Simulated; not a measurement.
# HfO2: N on a O site

Aim: put N on a O site into a supercell of HfO2, relax it, and see where its spin, its levels and any extra charge sit.

Method: DFT PBE, scalar-relativistic, plane waves, PAW.

### Step 1. The starting structure

It takes space group P4_2/nmc (No. 137, tetragonal). Conventional cell: a = 3.558 Å, b = 3.558 Å, c = 5.172 Å, α = 90.00°, β = 90.00°, γ = 90.00°. Hf (site symmetry -4m2) has 4 O at 2.05 Å as nearest neighbours. O (site symmetry 2mm) has 2 Hf at 2.05 Å as nearest neighbours.

Coordinates:

```
Hf O
1.0
     3.55802   -3.55802   -5.17186
     3.55802   -3.55802    5.17186
    -7.11604   -7.11604    0.00000
Hf O
16 32
Direct
  0.75000 0.25000 0.75000
  0.25000 0.75000 0.75000
  0.50000 0.00000 0.50000
  0.00000 0.50000 0.50000
  0.25000 0.75000 0.25000
  0.75000 0.25000 0.25000
  0.00000 0.50000 0.00000
  0.50000 0.00000 0.00000
  0.00000 0.00000 0.00000
  0.50000 0.50000 0.00000
  0.75000 0.75000 0.75000
  0.25000 0.25000 0.75000
  0.50000 0.50000 0.50000
  0.00000 0.00000 0.50000
  0.25000 0.25000 0.25000
  0.75000 0.75000 0.25000
  0.52640 0.22360 0.87500
  0.02640 0.72360 0.87500
  0.27640 0.97360 0.62500
  0.77640 0.47360 0.62500
  0.02640 0.72360 0.37500
  0.52640 0.22360 0.37500
  0.77640 0.47360 0.12500
  0.27640 0.97360 0.12500
  0.72360 0.52640 0.87500
  0.22360 0.02640 0.87500
  0.47360 0.27640 0.62500
  0.97360 0.77640 0.62500
  0.22360 0.02640 0.37500
  0.72360 0.52640 0.37500
  0.97360 0.77640 0.12500
  0.47360 0.27640 0.12500
  0.97360 0.27640 0.87500
  0.47360 0.77640 0.87500
  0.72360 0.02640 0.62500
  0.22360 0.52640 0.62500
  0.47360 0.77640 0.37500
  0.97360 0.27640 0.37500
  0.22360 0.52640 0.12500
  0.72360 0.02640 0.12500
  0.77640 0.97360 0.87500
  0.27640 0.47360 0.87500
  0.52640 0.72360 0.62500
  0.02640 0.22360 0.62500
  0.27640 0.47360 0.37500
  0.77640 0.97360 0.37500
  0.02640 0.22360 0.12500
  0.52640 0.72360 0.12500
```

The runs take a perfect supercell of 48 atoms; the defect goes to fractional position (0.526, 0.224, 0.875).

### Step 2. The perfect supercell

File input.yaml:

```yaml
crystal:
  lattice:
    - [3.558019, -3.558019, -5.171861]
    - [3.558019, -3.558019, 5.171861]
    - [-7.116039, -7.116039, 0.0]
  atoms:
    - { symbol: Hf, position: [0.75, 0.25, 0.75] }
    - { symbol: Hf, position: [0.25, 0.75, 0.75] }
    - { symbol: Hf, position: [0.5, 0.0, 0.5] }
    - { symbol: Hf, position: [0.0, 0.5, 0.5] }
    - { symbol: Hf, position: [0.25, 0.75, 0.25] }
    - { symbol: Hf, position: [0.75, 0.25, 0.25] }
    - { symbol: Hf, position: [0.0, 0.5, 0.0] }
    - { symbol: Hf, position: [0.5, 0.0, 0.0] }
    - { symbol: Hf, position: [0.0, 0.0, 0.0] }
    - { symbol: Hf, position: [0.5, 0.5, 0.0] }
    - { symbol: Hf, position: [0.75, 0.75, 0.75] }
    - { symbol: Hf, position: [0.25, 0.25, 0.75] }
    - { symbol: Hf, position: [0.5, 0.5, 0.5] }
    - { symbol: Hf, position: [0.0, 0.0, 0.5] }
    - { symbol: Hf, position: [0.25, 0.25, 0.25] }
    - { symbol: Hf, position: [0.75, 0.75, 0.25] }
    - { symbol: O, position: [0.526396, 0.223604, 0.875] }
    - { symbol: O, position: [0.026396, 0.723604, 0.875] }
    - { symbol: O, position: [0.276396, 0.973604, 0.625] }
    - { symbol: O, position: [0.776396, 0.473604, 0.625] }
    - { symbol: O, position: [0.026396, 0.723604, 0.375] }
    - { symbol: O, position: [0.526396, 0.223604, 0.375] }
    - { symbol: O, position: [0.776396, 0.473604, 0.125] }
    - { symbol: O, position: [0.276396, 0.973604, 0.125] }
    - { symbol: O, position: [0.723604, 0.526396, 0.875] }
    - { symbol: O, position: [0.223604, 0.026396, 0.875] }
    - { symbol: O, position: [0.473604, 0.276396, 0.625] }
    - { symbol: O, position: [0.973604, 0.776396, 0.625] }
    - { symbol: O, position: [0.223604, 0.026396, 0.375] }
    - { symbol: O, position: [0.723604, 0.526396, 0.375] }
    - { symbol: O, position: [0.973604, 0.776396, 0.125] }
    - { symbol: O, position: [0.473604, 0.276396, 0.125] }
    - { symbol: O, position: [0.973604, 0.276396, 0.875] }
    - { symbol: O, position: [0.473604, 0.776396, 0.875] }
    - { symbol: O, position: [0.723604, 0.026396, 0.625] }
    - { symbol: O, position: [0.223604, 0.526396, 0.625] }
    - { symbol: O, position: [0.473604, 0.776396, 0.375] }
    - { symbol: O, position: [0.973604, 0.276396, 0.375] }
    - { symbol: O, position: [0.223604, 0.526396, 0.125] }
    - { symbol: O, position: [0.723604, 0.026396, 0.125] }
    - { symbol: O, position: [0.776396, 0.973604, 0.875] }
    - { symbol: O, position: [0.276396, 0.473604, 0.875] }
    - { symbol: O, position: [0.526396, 0.723604, 0.625] }
    - { symbol: O, position: [0.026396, 0.223604, 0.625] }
    - { symbol: O, position: [0.276396, 0.473604, 0.375] }
    - { symbol: O, position: [0.776396, 0.973604, 0.375] }
    - { symbol: O, position: [0.026396, 0.223604, 0.125] }
    - { symbol: O, position: [0.526396, 0.723604, 0.125] }
basis:
  ecutwfc: 420
  fft_grid_basis: typed
kpoints:
  mp_grid: { grid: [2, 2, 1] }
hamiltonian:
  xc: pbe
  pseudopotentials: { kind: paw }
scf:
  occupations: { method: gaussian, width: 0.05 }
output:
  forces: true
  stress: false
  eigenvalues: true
  bader: false
  write_density: true
  volumetric_format: npy
```

Launch:

```
$ dft run input.yaml --threads 4 --pin off --max-ram 10240MiB --backend cpu --events-out ev --progress --plain --runs-dir out
```

The log of the run (excerpt; [...] marks lines left out):

```text
Warning: RAYON_NUM_THREADS=4 ignored (pool sized by the plan → 4); use --threads N
[...]
Pseudopotentials: kind: paw
Pseudopotential: Hf, paw, valence charge 26, recommended cutoff 420 eV (normal), Hf.paw
Pseudopotential: O, paw, valence charge 6, recommended cutoff 420 eV (normal), O.paw
Functional definition: PBE
[...]
Crystal: 48 atoms, lattice volume = 523.785 Å³
Basis set: ecut = 420 eV, 10233 PW (Γ), exchange–correlation on 100×100×144 points (8 copies of the dense FFT grid, shifted against one another)
Bands: 365, of which v1, the nominal top of the filled ones, is band 304 counted from 1 (303 counted from 0)
Symmetry: 64 space group operations
[...]
SCF iter   8: F=-269783.561458 eV  HF=-269783.561458 eV  |F-HF|=1.39e-8  |Δ(HF+E_count)|=   1.13e-6  Δρ=1.40e-6  dr2=6.99e-9  ethr=1.64e-11  ⟨swp⟩=9.0  Hψ=5200  notcnv=0
[...]
SCF converged after 8 iterations
Free energy (F): -269783.561458 eV
[...]
E sigma→0 (E₀):  -269783.561458 eV
Fermi energy:    17.593354 eV
[...]
--- Forces (eV/Å), atoms counted from 1 ---
  atom   1  Hf    -0.00000000     0.00000000     0.00000000
  atom   2  Hf     0.00000000    -0.00000000     0.00000000
  atom   3  Hf     0.00000000    -0.00000000     0.00000000
  atom   4  Hf     0.00000000     0.00000000     0.00000000
  atom   5  Hf     0.00000000     0.00000000    -0.00000000
  atom   6  Hf    -0.00000000    -0.00000000    -0.00000000
  atom   7  Hf     0.00000000     0.00000000     0.00000000
  atom   8  Hf     0.00000000    -0.00000000    -0.00000000
[...]
--- Band table (eV) ---
[...]
```

It took 14 s on 4 threads of Arm Neoverse V1, shared host; peak memory 2.6 GiB.

### Step 3. Relaxing the defect cell


input.yaml: that of step 2 with these lines changed.

```diff
@@ -6,3 +6,3 @@
   atoms:
-    - { symbol: Hf, position: [0.75, 0.25, 0.75] }
+    - { symbol: Hf, position: [0.7555622764, 0.2474453993, 0.749398622], spin: 0.5 }
     - { symbol: Hf, position: [0.25, 0.75, 0.75] }
@@ -13,7 +13,7 @@
     - { symbol: Hf, position: [0.0, 0.5, 0.0] }
-    - { symbol: Hf, position: [0.5, 0.0, 0.0] }
+    - { symbol: Hf, position: [0.5072368906, 0.0030211251, 0.0030112637], spin: 0.5 }
     - { symbol: Hf, position: [0.0, 0.0, 0.0] }
-    - { symbol: Hf, position: [0.5, 0.5, 0.0] }
+    - { symbol: Hf, position: [0.5026453481, 0.5044445097, 0.0025259788], spin: 0.5 }
     - { symbol: Hf, position: [0.75, 0.75, 0.75] }
-    - { symbol: Hf, position: [0.25, 0.25, 0.75] }
+    - { symbol: Hf, position: [0.2554521811, 0.2462291666, 0.7450002904], spin: 0.5 }
     - { symbol: Hf, position: [0.5, 0.5, 0.5] }
@@ -22,3 +22,3 @@
     - { symbol: Hf, position: [0.75, 0.75, 0.25] }
-    - { symbol: O, position: [0.526396, 0.223604, 0.875] }
+    - { symbol: "N", position: [0.5259763083, 0.212898961, 0.8764652381], spin: 0.5 }
     - { symbol: O, position: [0.026396, 0.723604, 0.875] }
@@ -30,5 +30,5 @@
     - { symbol: O, position: [0.276396, 0.973604, 0.125] }
-    - { symbol: O, position: [0.723604, 0.526396, 0.875] }
-    - { symbol: O, position: [0.223604, 0.026396, 0.875] }
-    - { symbol: O, position: [0.473604, 0.276396, 0.625] }
+    - { symbol: O, position: [0.7160009751, 0.5240148746, 0.8703506787] }
+    - { symbol: O, position: [0.2303121316, 0.0303525639, 0.872734984] }
+    - { symbol: O, position: [0.4700357829, 0.2755852486, 0.6299131547] }
     - { symbol: O, position: [0.973604, 0.776396, 0.625] }
@@ -37,3 +37,3 @@
     - { symbol: O, position: [0.973604, 0.776396, 0.125] }
-    - { symbol: O, position: [0.473604, 0.276396, 0.125] }
+    - { symbol: O, position: [0.4774808098, 0.2773380726, 0.1271063723] }
     - { symbol: O, position: [0.973604, 0.276396, 0.875] }
@@ -46,4 +46,4 @@
     - { symbol: O, position: [0.723604, 0.026396, 0.125] }
-    - { symbol: O, position: [0.776396, 0.973604, 0.875] }
-    - { symbol: O, position: [0.276396, 0.473604, 0.875] }
+    - { symbol: O, position: [0.7821885065, 0.9773505655, 0.878485926] }
+    - { symbol: O, position: [0.2770383417, 0.4718311775, 0.8772256773] }
     - { symbol: O, position: [0.526396, 0.723604, 0.625] }
@@ -54,2 +54,4 @@
     - { symbol: O, position: [0.526396, 0.723604, 0.125] }
+magnetization:
+  spin_polarized: true
 basis:
@@ -67,5 +69,10 @@
   stress: false
-  eigenvalues: true
+  eigenvalues: false
   bader: false
-  write_density: true
+  write_density: false
   volumetric_format: npy
+  populations: true
+relax:
+  adjacent_minimum: "off"
+  max_steps: 30
+  f_tol: 0.05
```

Launch:

```
$ dft run input.yaml --threads 4 --pin off --max-ram 10240MiB --backend cpu --events-out ev --progress --plain --runs-dir out
```

The log of the run:

```text
settings of this run that can trade accuracy for cost: output.eigenvalues: false. Do not mix this run's numbers with those of runs without the same settings; the input reference describes each key
Warning: RAYON_NUM_THREADS=4 ignored (pool sized by the plan → 4); use --threads N
Engine: dft, aarch64-unknown-linux-gnu
[... 2 set-up lines as earlier in the session ...]
Pseudopotential: N, paw, valence charge 5, recommended cutoff 420 eV (normal), N.paw
[... 2 set-up lines as earlier in the session ...]
  parameter kappa = 0.804
  parameter beta = 0.06672455060314922
  exchange = pbe_x(kappa = kappa, mu = beta*pi^2/3)
  correlation = pbe_c(beta = beta)
Crystal: 48 atoms, lattice volume = 523.785 Å³
Basis set: ecut = 420 eV, 10233 PW (Γ), exchange–correlation on 100×100×144 points (8 copies of the dense FFT grid, shifted against one another)
Bands: 366, of which v1, the nominal top of the filled ones, is band 304 counted from 1 (303 counted from 0)
Symmetry: 1 space group operations
Space group: P1 (ITA 1), of the structure as read, at distance tolerance 8.1e-5 Å
Magnetic group: BNS 1.1 (UNI 1), of the structure as read, at distance tolerance 8.1e-5 Å
k-points: 4
Non-local potential: Hf, projectors of the file, l = 0: 3, l = 1: 2, l = 2: 2, l = 3: 3
Non-local potential: N, projectors of the file, l = 0: 2, l = 1: 2, l = 2: 1
Non-local potential: O, projectors of the file, l = 0: 2, l = 1: 2, l = 2: 1
PAW form: soft (Blöchl's): semilocal exchange-correlation on the pseudo side does not see the compensation charge
PAW one-centre angular grid: Hf, 590 points (default); XC on 64 Gauss nodes
PAW one-centre angular grid: N, 110 points (default); XC on 64 Gauss nodes
PAW one-centre angular grid: O, 110 points (default); XC on 64 Gauss nodes
Initial density: superposition of atomic densities (chi_scale 0.1, normalization cell, long waves kept (reshape's long-wave potential 0.25 eV rms))
Starting moments: Σ|m| = 2.5 μB on 5 of 48 sites
Initial wavefunctions: pseudopotential atomic-orbital guess
Functional: x = pbe(κ = 0.804, μ = 0.2195149727645171), c = pbe(β = 0.06672455060314922)
SCF iter   1: F=—  HF=-269600.535355 eV  |F-HF|=—  |Δ(HF+E_count)|=         —  Δρ=4.39e-2 (↑4.15e-2 ↓4.39e-2)  dr2=3.48e1  dr2_m=1.10e-1  M=1.000 μB ∫|m|=1.173 μB  β_m=0.30  ethr=3.10e-3  ⟨swp⟩=5.2  Hψ=8979  notcnv=0  defer=114
Mixer restart at iter 1: flushing history
preconditioner: auto → Kerker (q_TF=auto, 2.796 Å⁻¹)  [metal: Δε(μ)=0.041 eV  Ē_g=19.056 eV  σ=0.050 eV  W_gap=0.43  n_scr=204 (ndim 8)  ℏωp=38.9 eV  f_vac=0.000  D(μ)=7.57/eV (n_scr^D=36)]
spin=Collinear: Kerker preconditioning applied to the charge; magnetization (m = ρ↑ − ρ↓) channel mixes plain (no charge-response kernel on spin).
SCF iter   2: F=—  HF=-269599.114345 eV  |F-HF|=—  |Δ(HF+E_count)|=    1.42e0  Δρ=3.16e-2 (↑2.98e-2 ↓3.16e-2)  dr2=2.11e1  dr2_m=6.39e-2  M=1.000 μB ∫|m|=1.113 μB  β_m=0.62  ethr=3.10e-3  ⟨swp⟩=2.0  Hψ=3419  notcnv=0  defer=445
SCF iter   3: F=—  HF=-269597.701009 eV  |F-HF|=—  |Δ(HF+E_count)|=    1.41e0  Δρ=1.19e-2 (↑1.10e-2 ↓1.19e-2)  dr2=6.14e0  dr2_m=7.68e-3  M=0.987 μB ∫|m|=1.033 μB  β_m=0.59  ethr=3.10e-3  ⟨swp⟩=2.0  Hψ=4820  notcnv=0  defer=441
SCF iter   4: F=—  HF=-269596.052484 eV  |F-HF|=—  |Δ(HF+E_count)|=    1.65e0  Δρ=6.46e-3 (↑6.46e-3 ↓6.30e-3)  dr2=1.92e0  dr2_m=2.17e-3  M=1.000 μB ∫|m|=1.103 μB  β_m=0.79  ethr=1.01e-3  ⟨swp⟩=2.6  Hψ=5771  notcnv=0  defer=432
SCF iter   5: F=—  HF=-269596.498089 eV  |F-HF|=—  |Δ(HF+E_count)|=   4.46e-1  Δρ=3.68e-3 (↑3.12e-3 ↓3.68e-3)  dr2=5.05e-1  dr2_m=1.05e-2  M=1.000 μB ∫|m|=1.094 μB  β_m=0.72  ethr=3.17e-4  ⟨swp⟩=2.1  Hψ=4775  notcnv=0  defer=432
SCF iter   6: F=—  HF=-269596.417976 eV  |F-HF|=—  |Δ(HF+E_count)|=   8.01e-2  Δρ=1.86e-3 (↑1.86e-3 ↓1.86e-3)  dr2=1.76e-1  dr2_m=4.57e-3  M=1.000 μB ∫|m|=1.088 μB  β_m=0.83  ethr=8.33e-5  ⟨swp⟩=2.0  Hψ=5336  notcnv=0  defer=432
[... 119 lines left out ...]
    - { symbol: O, position: [0.27369738431257784, 0.97826912078646, 0.6260178488873355] }
    - { symbol: O, position: [0.7761936367095434, 0.47867031377614655, 0.6288589072705442] }
    - { symbol: O, position: [0.02881712031962963, 0.7281769335129327, 0.37604788748656165] }
    - { symbol: O, position: [0.5331575581370462, 0.23047741245635894, 0.3883895611060334] }
    - { symbol: O, position: [0.7805158145926533, 0.4780750754079405, 0.13066101429501503] }
    - { symbol: O, position: [0.2746578492539888, 0.9792550522668355, 0.12662588226172705] }
    - { symbol: O, position: [0.7374797208418407, 0.5426037741836194, 0.8856234046086949] }
    - { symbol: O, position: [0.23418060135548535, 0.03370265333393309, 0.8769740645123102] }
    - { symbol: O, position: [0.4779583438068867, 0.2777050618863957, 0.6362793900993695] }
    - { symbol: O, position: [0.9785436694255949, 0.775270471846212, 0.6256831648855486] }
    - { symbol: O, position: [0.2297622258934945, 0.02792592295339602, 0.37592849608765655] }
    - { symbol: O, position: [0.7288112026693998, 0.53014070407456, 0.38016375241061506] }
    - { symbol: O, position: [0.9782912909601575, 0.7773132049490805, 0.12619885703211897] }
    - { symbol: O, position: [0.48094375216116203, 0.28409680638037804, 0.14095232602884167] }
    - { symbol: O, position: [0.9740814717620933, 0.2759059766968398, 0.8683897728840883] }
    - { symbol: O, position: [0.47263749497850704, 0.7694650574570916, 0.8763611342551123] }
    - { symbol: O, position: [0.7245564644602693, 0.019274317031362787, 0.6210545177454992] }
    - { symbol: O, position: [0.22216935997442128, 0.5212226056476814, 0.6233979030244843] }
    - { symbol: O, position: [0.47077557830411, 0.7685318896524068, 0.3786882246457227] }
    - { symbol: O, position: [0.9735528836353651, 0.2730004455685024, 0.37018009303132393] }
    - { symbol: O, position: [0.22535525948966043, 0.5246171795978468, 0.1226262909682336] }
    - { symbol: O, position: [0.7269187310691548, 0.024884299578817215, 0.12072418357046483] }
    - { symbol: O, position: [0.7785979334116134, 0.9726039120147724, 0.8711566349864699] }
    - { symbol: O, position: [0.2774420646599543, 0.4675025272976448, 0.872693912192615] }
    - { symbol: O, position: [0.5210076079522783, 0.7228692106181789, 0.6274703827776459] }
    - { symbol: O, position: [0.02034315430326125, 0.22419342828813052, 0.616562366533558] }
    - { symbol: O, position: [0.2718606234939042, 0.4720841203049397, 0.3749831059082733] }
    - { symbol: O, position: [0.7711767479607672, 0.9728154283184178, 0.3710987684461039] }
    - { symbol: O, position: [0.02429926366740688, 0.22757175704047017, 0.11888781424856469] }
    - { symbol: O, position: [0.5225559970780469, 0.7254552313358491, 0.12914071111684963] }
--- Löwdin populations: 48 sites ---
  site symbol       q [e]    m [muB]
     0     Hf     24.6332    -0.0021
     1     Hf     24.5753     0.0004
     2     Hf     24.5797    -0.0007
     3     Hf     24.5669    -0.0005
     4     Hf     24.5690    -0.0002
     5     Hf     24.5740    -0.0009
     6     Hf     24.5685     0.0005
     7     Hf     24.6298    -0.0001
     8     Hf     24.5667     0.0016
     9     Hf     24.6008    -0.0102
    10     Hf     24.5789     0.0021
    11     Hf     24.5958     0.0016
    12     Hf     24.5641     0.0020
    13     Hf     24.5697    -0.0005
    14     Hf     24.5791     0.0004
    15     Hf     24.5770    -0.0002
    16      N      5.6098     0.6732
    17      O      6.6672     0.0155
    18      O      6.6677     0.0009
    19      O      6.6714     0.0041
    20      O      6.6700     0.0004
    21      O      6.6615     0.0092
    22      O      6.6635     0.0043
    23      O      6.6654     0.0037
    24      O      6.6561     0.0120
    25      O      6.6559     0.0550
    26      O      6.6561     0.0616
    27      O      6.6689     0.0011
    28      O      6.6717     0.0016
    29      O      6.6646     0.0015
    30      O      6.6621     0.0009
    31      O      6.6601     0.0150
    32      O      6.6726     0.0064
    33      O      6.6587     0.0048
    34      O      6.6613     0.0067
    35      O      6.6677     0.0009
    36      O      6.6624     0.0017
    37      O      6.6728     0.0033
    38      O      6.6697     0.0004
    39      O      6.6696     0.0114
    40      O      6.6585     0.0318
    41      O      6.6506     0.0662
    42      O      6.6697     0.0008
    43      O      6.6548     0.0075
    44      O      6.6682     0.0007
    45      O      6.6696     0.0019
    46      O      6.6613     0.0014
    47      O      6.6755    -0.0004
  spilling = 0.002399 (of n_electrons = 607.000000)
settings of this run that can trade accuracy for cost: output.eigenvalues: false. Do not mix this run's numbers with those of runs without the same settings; the input reference describes each key
```

It took 13 min on 4 threads of Arm Neoverse V1, shared host; peak memory 3.7 GiB.

```tsv
step	energy from step 1 (eV)	largest force component (eV/Å)
1	0.000	2.083
2	-0.368	0.453
3	-0.490	0.302
4	-0.483	0.871
5	-0.561	0.103
6	-0.554	0.366
7	-0.575	0.075
8	-0.584	0.119
9	-0.588	0.083
10	-0.591	0.054
11	-0.591	0.070
12	-0.592	0.011
```

(Continued in part 2 of 3.)
